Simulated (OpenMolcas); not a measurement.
# Cm⁵⁺ among point charges: CASSCF levels and susceptibility

How does a field of 6 point charges split the states of Cm⁵⁺, and what χT follows?

Method: state-averaged CASSCF, spin-orbit coupling by RASSI with atomic mean-field integrals. Code: OpenMolcas 26.06.

**1. The atom as given**

- Species: Cm⁵⁺ (curium, Z = 96, 91 electrons)
- Basis: ANO-RCC-VDZP [8s7p5d3f1g], 84 functions
- Scalar Hamiltonian: DKH2, point nucleus
- Inactive shells: 1s 2s 2p 3s 3p 3d 4s 4p 4d 4f 5s 5p 5d 6s 6p
- Active space: 5 electrons in 7 orbitals (5f)
- Some configurations of this space: 5f5
- Orbitals: optimised for the highest spin of each parity, averaged over all roots

Outer shells as boxes (Hund's rule):

5f5
```
5f [↑ ][↑ ][↑ ][↑ ][↑ ][  ][  ]
```

The ion sits among 6 point charges of -0.75 e arranged as a tetragonal octahedron (D4h), 2.77 Å from the ion, with the axial distance 2.631 Å.

Each step is its own input file, run in one work folder so that later steps find the files of earlier ones. Labels, J, g values, rates, χT and fits are worked out afterwards by a script from the matrices that RASSI stores. The input lists half of the charges; inversion (Group=XYZ) makes the rest.

**2. GATEWAY and SEWARD: basis and integrals**

Contents of a.inp:

```
&GATEWAY
Coord
1

Cm 0.0 0.0 0.0
Basis=ANO-RCC-VDZP
Group=XYZ
NoMove
AngMom=0.0 0.0 0.0
AMFI
XField
3 Angstrom 0
2.770000 0.000000 0.000000 -0.750000
0.000000 2.770000 0.000000 -0.750000
0.000000 0.000000 2.631500 -0.750000
&SEWARD
```

The run is started by

```
> OMP_NUM_THREADS=1 MOLCAS_MEM=2252 MOLCAS_PROJECT=a pymolcas a.inp > a.log
```

The program printed:

```text
Basis set label: CM.ANO-RCC...8S7P5D3F1G.

      Electronic valence basis set:
      ------------------
      Associated Effective Charge  96.000000 au
      Associated Actual Charge     96.000000 au
      Nuclear Model: Point charge

      Shell  nPrim  nBasis  Cartesian Spherical Contaminant
         s      26       8        X
         p      23       7        X
         d      17       5                 X
         f      13       3                 X
         g       5       1                 X
                  Relativistic Douglas-Kroll-Hess integrals:
                    - DKH order of Hamiltonian: 2
                    - DKH order of Properties : 0
                  Atomic mean-field integrals
```

**3. Reference wave functions, sextets of odd parity, 21 roots**

Contents of a.inp:

```
&RASSCF
FileOrb=start.orb
Symmetry=2
Spin=6
nActEl=5 0 0
Inactive=21 22
Ras2=0 7
CIRoot=21 21 1
SDav=21
CIMx=300
Iter=120 100
PrWF=0.3
OrbListing=Nothing
MaxOrb=0
>>> COPY $Project.JobIph JOB001
```

The run is started by

```
> OMP_NUM_THREADS=1 MOLCAS_MEM=2252 MOLCAS_PROJECT=a pymolcas a.inp > a.log
```

start.orb holds the contracted functions of the basis, ordered by shell, or the orbitals of the step before.

The program printed, cut to the lines that bear on the results:

```text
[...]
      Number of active orbitals                  7
[...]
      Spin quantum number                      2.5
[...]
      Active orbitals                            0   7
[...]
      Number of CSFs                            21
      Number of root(s) required                21
[...]
      Convergence after  8 iterations
[...]
      Natural orbitals and occupation numbers for root  1
      sym 2:   0.838061   1.000000   0.838061   0.323878   0.838061   0.323878   0.838061
      Natural orbitals and occupation numbers for root  2
      sym 2:   0.981369   1.000000   0.629964   0.388668   0.981369   0.629964   0.388668
      Natural orbitals and occupation numbers for root  3
      sym 2:   0.388668   1.000000   0.629964   0.388668   0.981369   0.629964   0.981369
::    RASSCF root number  1 Total energy: -31190.92690165
::    RASSCF root number  2 Total energy: -31190.92689088
::    RASSCF root number  3 Total energy: -31190.92689088
[...]
::    RASSCF root number 18 Total energy: -31190.90098464
::    RASSCF root number 19 Total energy: -31190.80935390
::    RASSCF root number 20 Total energy: -31190.80935390
::    RASSCF root number 21 Total energy: -31190.80843238
```

**4. CASSCF: quartets of odd parity, 162 roots**

Contents of a.inp:

```
&RASSCF
FileOrb=start.orb
Symmetry=2
Spin=4
nActEl=5 0 0
Inactive=21 22
Ras2=0 7
CIRoot=162 162 1
SDav=224
CIMx=300
Iter=120 100
PrWF=0.3
OrbListing=Nothing
MaxOrb=0
CIOnly
>>> COPY $Project.JobIph JOB002
```

The program printed, cut to the lines that bear on the results:

```text
[...]
      Number of active orbitals                  7
[...]
      Spin quantum number                      1.5
[...]
      Active orbitals                            0   7
[...]
      Number of CSFs                           224
      Number of root(s) required               162
[...]
      Natural orbitals and occupation numbers for root  1
      sym 2:   0.750462   0.970191   0.598443   0.604836   0.750462   0.727164   0.598443
      Natural orbitals and occupation numbers for root  2
      sym 2:   0.584956   0.906855   0.678672   0.526193   0.844812   0.673556   0.784957
      Natural orbitals and occupation numbers for root  3
      sym 2:   0.844812   0.906855   0.584956   0.526193   0.678672   0.673556   0.784957
::    RASSCF root number  1 Total energy: -31190.83697134
::    RASSCF root number  2 Total energy: -31190.83693716
::    RASSCF root number  3 Total energy: -31190.83693716
[...]
::    RASSCF root number 27 Total energy: -31190.83572807
::    RASSCF root number 28 Total energy: -31190.83566628
::    RASSCF root number 29 Total energy: -31190.83543341
::    RASSCF root number 30 Total energy: -31190.83538475
```

CIOnly: the orbitals of an earlier block are kept, and only the CI is solved.

**5. Reference wave functions, doublets of odd parity, 162 roots**

Contents of a.inp:

```
&RASSCF
FileOrb=start.orb
Symmetry=2
Spin=2
nActEl=5 0 0
Inactive=21 22
Ras2=0 7
CIRoot=162 162 1
SDav=490
CIMx=300
Iter=120 100
PrWF=0.3
OrbListing=Nothing
MaxOrb=0
CIOnly
>>> COPY $Project.JobIph JOB003
```

The program printed, cut to the lines that bear on the results:

```text
[...]
      Number of active orbitals                  7
[...]
      Spin quantum number                      0.5
[...]
      Active orbitals                            0   7
[...]
      Number of CSFs                           490
      Number of root(s) required               162
[...]
      Natural orbitals and occupation numbers for root  1
      sym 2:   0.658540   0.938452   0.784896   0.467461   0.784896   0.707213   0.658540
      Natural orbitals and occupation numbers for root  2
      sym 2:   0.651290   0.891302   0.789654   0.447639   0.789654   0.779172   0.651290
      Natural orbitals and occupation numbers for root  3
      sym 2:   0.513708   0.969127   0.642257   0.696882   0.600288   0.810647   0.767091
::    RASSCF root number  1 Total energy: -31190.79155589
::    RASSCF root number  2 Total energy: -31190.79154088
::    RASSCF root number  3 Total energy: -31190.79152527
[...]
::    RASSCF root number 27 Total energy: -31190.78470127
::    RASSCF root number 28 Total energy: -31190.78467916
::    RASSCF root number 29 Total energy: -31190.78467916
::    RASSCF root number 30 Total energy: -31190.78465179
```

CIOnly: the orbitals of an earlier block are kept, and only the CI is solved.

**6. RASSI: spin-orbit coupling between the states**

Contents of a.inp:

```
&RASSI
NrOfJobIphs=3 21 108 40
1 2 3 4 5 6 7 8 9 10 11 12 13 14 15 16 17 18 19 20 21
1 2 3 4 5 6 7 8 9 10 11 12 13 14 15 16 17 18 19 20 21 22 23 24 25 26 27
28 29 30 31 32 33 34 35 36 37 38 39 40 41 42 43 44 45 46 47 48 49 50 51
52 53 54 55 56 57 58 59 60 61 62 63 64 65 66 67 68 69 70 71 72 73 74 75
76 77 78 79 80 81 82 83 84 85 86 87 88 89 90 91 92 93 94 95 96 97 98 99
100 101 102 103 104 105 106 107 108
1 2 3 4 5 6 7 8 9 10 11 12 13 14 15 16 17 18 19 20 21 22 23 24 25 26 27
28 29 30 31 32 33 34 35 36 37 38 39 40
IphNames
JOB001
JOB002
JOB003
EJob
SpinOrbit
DIPRint=1.0
SOCoupling=1000.0
Subsets=2
Property=9
'ANGMOM' 1 'ANGMOM' 2 'ANGMOM' 3 'MLTPL  1' 1 'MLTPL  1' 2 'MLTPL  1' 3
'AMFI' 1 'AMFI' 2 'AMFI' 3
SOProperty=3
'ANGMOM' 1 'ANGMOM' 2 'ANGMOM' 3
```

The run is started by

```
> OMP_NUM_THREADS=1 MOLCAS_MEM=2252 MOLCAS_PROJECT=a pymolcas a.inp > a.log
```

The program printed:

```text
SPIN-FREE ENERGIES:
  (Shifted by EMIN (a.u.) =     -31190.9269016524)

 SF State       Relative EMIN(au)   Rel lowest level(eV)    D:o, cm**(-1)      L_eff

     1             0.0000000000        0.0000000000              0.0000         5.0
     2             0.0000107744        0.0002931868              2.3647         5.0
     3             0.0000107744        0.0002931868              2.3647         5.0
     4             0.0001667417        0.0045372723             36.5956         5.0
     5             0.0003542538        0.0096397370             77.7497         5.0
     6             0.0004136383        0.0112556717             90.7831         5.0
     7             0.0004136383        0.0112556717             90.7831         5.0
     8             0.0004244740        0.0115505267             93.1613         5.0
     9             0.0006386138        0.0173775655            140.1595         5.0
    10             0.0012771641        0.0347534047            280.3051         5.0
    11             0.0012771641        0.0347534047            280.3051         5.0
    12             0.0253801138        0.6906280798           5570.2911         3.0
    13             0.0253801138        0.6906280798           5570.2911         3.0
    14             0.0255414736        0.6950189023           5605.7055         3.0
    15             0.0255849698        0.6962024950           5615.2518         3.0
    16             0.0257876767        0.7017184301           5659.7408         3.0
    17             0.0257876767        0.7017184301           5659.7408         3.0
    18             0.0259170144        0.7052378890           5688.1272         3.0
    22             0.0899303168        2.4471285870          19737.4231         6.1
    23             0.0899644893        2.4480584677          19744.9231         6.0
    24             0.0899644893        2.4480584677          19744.9231         6.0
    25             0.0900119818        2.4493508040          19755.3465         6.0
    26             0.0900144972        2.4494192516          19755.8986         6.0
    27             0.0901741482        2.4537635753          19790.9379         6.0
    28             0.0901741482        2.4537635753          19790.9379         6.0
    29             0.0903925541        2.4597067041          19838.8725         5.9
    30             0.0905264883        2.4633512373          19868.2676         6.3
    31             0.0905264883        2.4633512373          19868.2676         6.3
    32             0.0905685912        2.4644969159          19877.5082         6.1
    33             0.0905744929        2.4646575116          19878.8035         8.8
    34             0.0905744929        2.4646575116          19878.8035         8.8
    35             0.0906165931        2.4658031143          19888.0434         8.9
    36             0.0906283664        2.4661234831          19890.6273         9.0
    37             0.0907194849        2.4686029432          19910.6255         9.0
    38             0.0907240479        2.4687271086          19911.6270         8.9
    39             0.0907880128        2.4704676841          19925.6657         8.9
    40             0.0907880128        2.4704676841          19925.6657         8.9
    41             0.0909280802        2.4742791104          19956.4069         9.0
    42             0.0909375890        2.4745378585          19958.4938         5.9
    43             0.0909477794        2.4748151527          19960.7304         5.9
Eigenvalues of complex Hamiltonian:
   -----------------------------------
  (Shifted by EMIN (a.u.) =     -31190.9269016524)

 SO State       Relative EMIN(au)   Rel lowest level(eV)    D:o, cm**(-1)     J-value

     1            -0.0783819842        0.0000000000              0.0000         2.5
     2            -0.0783819842        0.0000000000              0.0000         2.5
     3            -0.0782788927        0.0028052635             22.6260         2.1
     4            -0.0782788927        0.0028052635             22.6260         2.1
     5            -0.0777582290        0.0169732438            136.8984         1.2
     6            -0.0777582290        0.0169732438            136.8984         1.2
     7            -0.0588437880        0.5316614032           4288.1384         3.5
     8            -0.0588437880        0.5316614032           4288.1384         3.5
     9            -0.0586380492        0.5372598413           4333.2929         3.2
    10            -0.0586380492        0.5372598413           4333.2929         3.2
    11            -0.0583767536        0.5443700564           4390.6406         2.6
    12            -0.0583767536        0.5443700564           4390.6406         2.6
    13            -0.0582885242        0.5467709019           4410.0047         1.5
    14            -0.0582885242        0.5467709019           4410.0047         1.5
    15            -0.0371840822        1.1210520233           9041.8944         4.4
    16            -0.0371840822        1.1210520233           9041.8944         4.4
    17            -0.0370638968        1.1243224354           9068.2720         4.2
    18            -0.0370638968        1.1243224354           9068.2720         4.2
    19            -0.0368596417        1.1298804990           9113.1008         3.9
    20            -0.0368596417        1.1298804990           9113.1008         3.9
    21            -0.0367045758        1.1341000582           9147.1338         3.1
    22            -0.0367045758        1.1341000582           9147.1338         3.1
    23            -0.0366621545        1.1352544001           9156.4442         1.7
    24            -0.0366621545        1.1352544001           9156.4442         1.7
    25            -0.0287828544        1.3496610791          10885.7507         1.4
    26            -0.0287828544        1.3496610791          10885.7507         1.4
    27            -0.0286480190        1.3533301352          10915.3437         0.8
    28            -0.0286480190        1.3533301352          10915.3437         0.8
    29            -0.0266982981        1.4063847460          11343.2580         0.4
    30            -0.0266982981        1.4063847460          11343.2580         0.4
    31            -0.0230608914        1.5053636244          12141.5765         2.5
    32            -0.0230608914        1.5053636244          12141.5765         2.5
    33            -0.0230519314        1.5056074377          12143.5429         2.1
    34            -0.0230519314        1.5056074377          12143.5429         2.1
    35            -0.0229581777        1.5081586061          12164.1195         1.2
    36            -0.0229581777        1.5081586061          12164.1195         1.2
    37            -0.0180404678        1.6419763100          13243.4321         5.5
    38            -0.0180404678        1.6419763100          13243.4321         5.5
    39            -0.0179838133        1.6435179567          13255.8663         5.3
    40            -0.0179838133        1.6435179567          13255.8663         5.3
    41            -0.0178898367        1.6460751905          13276.4918         5.0
Weights of the five most important spin-orbit-free states for each spin-orbit state.

 SO State  Total energy (au)           Spin-free states, spin, and weights
 -------------------------------------------------------------------------------------------------------
    1        -0.078382       6 2.5  0.1228    7 2.5  0.1228    1 2.5  0.1093    5 2.5  0.1067    4 2.5  0.0912
    2        -0.078382       6 2.5  0.1228    7 2.5  0.1228    1 2.5  0.1093    5 2.5  0.1067    4 2.5  0.0912
    3        -0.078279       3 2.5  0.1098    2 2.5  0.1098    8 2.5  0.1067    1 2.5  0.0989    5 2.5  0.0815
    4        -0.078279       3 2.5  0.1098    2 2.5  0.1098    8 2.5  0.1067    1 2.5  0.0989    5 2.5  0.0815
    5        -0.077758      10 2.5  0.2028   11 2.5  0.2028    8 2.5  0.1107    9 2.5  0.0656   69 1.5  0.0562
    6        -0.077758      10 2.5  0.2028   11 2.5  0.2028    8 2.5  0.1107    9 2.5  0.0656   69 1.5  0.0562
    7        -0.058844       5 2.5  0.1569    1 2.5  0.1442    2 2.5  0.1193    3 2.5  0.1193    6 2.5  0.1118
    8        -0.058844       5 2.5  0.1569    1 2.5  0.1442    2 2.5  0.1193    3 2.5  0.1193    6 2.5  0.1118
    9        -0.058638       9 2.5  0.1720    4 2.5  0.1649    8 2.5  0.1475    7 2.5  0.0866    6 2.5  0.0866
   10        -0.058638       9 2.5  0.1720    4 2.5  0.1649    8 2.5  0.1475    7 2.5  0.0866    6 2.5  0.0866
   11        -0.058377       5 2.5  0.1236   10 2.5  0.1218   11 2.5  0.1218    1 2.5  0.0876    7 2.5  0.0857
   12        -0.058377       5 2.5  0.1236   10 2.5  0.1218   11 2.5  0.1218    1 2.5  0.0876    7 2.5  0.0857
```

Time for these steps: 67 s (1 thread, shared host).

States without spin-orbit coupling:

| state | degeneracy | E (cm-1) | free-ion L (%) |
| --- | --- | --- | --- |
| 6B1 | 1 | 0 | H (100) |
| 6E | 2 | 2 | H (100) |
| 6A2 | 1 | 37 | H (100) |
| 6B2 | 1 | 78 | H (100) |
| 6E | 2 | 91 | H (100) |
| 6A1 | 1 | 93 | H (100) |
| 6A2 | 1 | 140 | H (100) |
| 6E | 2 | 280 | H (100) |
| 6E | 2 | 5570 | F (100) |
| 6B1 | 1 | 5606 | F (100) |
| 6B2 | 1 | 5615 | F (100) |
| 6E | 2 | 5660 | F (100) |
| 6A2 | 1 | 5688 | F (100) |
| 4A1 | 1 | 19737 | I (98) |
| 4E | 2 | 19745 | I (97) |
| 4A2 | 1 | 19755 | I (97) |
| 4B2 | 1 | 19756 | I (97) |
| 4E | 2 | 19791 | I (95) |
| 4B1 | 1 | 19839 | I (90) |
| 4E | 2 | 19868 | I (91) |
| 4A1 | 1 | 19878 | I (98) |
| 4E | 2 | 19879 | M (92) |
| 4B1 | 1 | 19888 | M (97) |
| 4B2 | 1 | 19891 | M (98) |

With spin-orbit coupling:

```
E (cm-1)  Degeneracy  Label  2S+1     J  abs mJ (%)                g
     0.0           2   E1/2     6  2.50   1/2 (100)   0.33 1.06 1.06
    22.6           2   E3/2     6  2.50    3/2 (99)   0.11 0.11 1.04
   136.9           2   E3/2     6  2.50    5/2 (99)   0.13 0.13 1.81
    4288           2   E1/2     6  3.50    1/2 (99)   0.79 3.40 3.40
    4333           2   E3/2     6  3.50    3/2 (96)   1.12 1.12 2.31
    4391           2   E3/2     6  3.50    5/2 (96)   1.09 1.09 3.99
    4410           2   E1/2     6  3.50    7/2 (99)   0.04 0.04 5.99
    9042           2   E1/2     6  4.50    1/2 (98)   1.04 5.34 5.34
    9068           2   E3/2     6  4.50    3/2 (95)   2.22 2.22 2.76
    9113           2   E3/2     6  4.50    5/2 (95)   2.19 2.19 4.90
    9147           2   E1/2     6  4.50    7/2 (99)   0.44 0.44 7.33
    9156           2   E1/2     6  4.50    9/2 (99)   0.48 0.48 9.60
   10886           2   E1/2     6  1.51   1/2 (100)   0.75 1.80 1.80
   10915           2   E3/2     6  1.51   3/2 (100)   0.08 0.08 2.85
   11343           2   E1/2     6  0.53   1/2 (100)   0.26 0.73 0.73
   12142           2   E1/2     6  2.50   1/2 (100)   1.16 3.70 3.70
   12144           2   E3/2     6  2.51    3/2 (98)   0.82 0.82 3.61
   12164           2   E3/2     6  2.51    5/2 (98)   0.74 0.74 5.97
   13243           2   E1/2     6  5.50   1/2 (100)   1.18 7.11 7.11
   13256           2   E3/2     6  5.49   3/2 (100)   0.61 0.61 3.54
   13276           2   E3/2     6  5.50   5/2 (100)   0.59 0.59 5.89
   13302           2   E1/2     6  5.50   7/2 (100)   0.08 0.08 8.27
   13332           2   E1/2     6  5.50   9/2 (100)  0.08 0.08 10.65
   13363           2   E3/2     6  5.50  11/2 (100)  0.00 0.00 13.10
```

The table of states holds 24 of 119 computed; the rest, higher up, is left out. Principal g values are given for doublets only; a zero marks a field direction without first-order Zeeman splitting.

Powder χT (cm³ K/mol): 0.08 at 2 K, 0.09 at 5 K, 0.11 at 10 K, 0.12 at 20 K, 0.13 at 50 K, 0.15 at 100 K, 0.16 at 150 K, 0.16 at 200 K, 0.17 at 250 K, 0.18 at 300 K.

Stevens parameters of the J = 5/2 multiplet, 137 cm⁻¹ wide (cm⁻¹): B20 = 7.816e+00, B40 = 7.792e-02, B44 = 3.746e-01.

Orbitals of the lowest block (energies include the constant potential of the surroundings):

| shell | space | energy (hartree) | mean occupation | ⟨r²⟩ (bohr²) |
| --- | --- | --- | --- | --- |
| 1s | inactive | -4727.2842 | 2.000 | 0.000203 |
| 2s | inactive | -907.9802 | 2.000 | 0.00336 |
| 2p | inactive | -751.4063 | 6.000 | 0.00305 |
| 3s | inactive | -236.9057 | 2.000 | 0.0219 |
| 3p | inactive | -193.1187 | 6.000 | 0.0237 |
| 3d | inactive | -154.0787 | 10.000 | 0.0201 |
| 4s | inactive | -64.7334 | 2.000 | 0.101 |
| 4p | inactive | -50.1570 | 6.000 | 0.117 |
| 4d | inactive | -35.1878 | 10.000 | 0.128 |
| 4f | inactive | -20.0386 | 14.000 | 0.124 |
| 5s | inactive | -16.3544 | 2.000 | 0.426 |
| 5p | inactive | -11.6163 | 6.000 | 0.534 |
| 5d | inactive | -6.3693 | 10.000 | 0.730 |
| 5f | RAS2 |  | 5.000 | 1.39 |
| 6s | inactive | -3.5967 | 2.000 | 2.01 |
| 6p | inactive | -2.2398 | 6.000 | 2.72 |

**7. What came out**

| quantity | value |
| --- | --- |
| method | CASSCF |
| spin-free ground state | 6B1, 1-fold in its orbital part |
| first state of the same spin within the active space | 6E at 2.36 cm⁻¹ |
| lowest level | 2-fold E1/2, g = 0.33, 1.06, 1.06 |
| next level | 22.6 cm⁻¹ |
| χT at 300 K | 0.18 cm³ K/mol |
| effective moment at 300 K | 1.20 μB |

What this shows: The spin-free ground state (6B1) comes to 100 % from free-ion H terms and keeps the highest spin of the shell. The quartets, doublets rest on orbitals optimised for another spin in at least one step, which raises them against the optimised states. Not all states of the active space went into the spin-orbit step. High states of lower spin are left out of the spin-orbit mixing, so the order of close 5f levels may be wrong. Point charges carry no covalency, so the field is a model and not that of real ligands.

Time and hardware: the OpenMolcas run behind this took 67 s of wall time on one thread (processor not recorded).
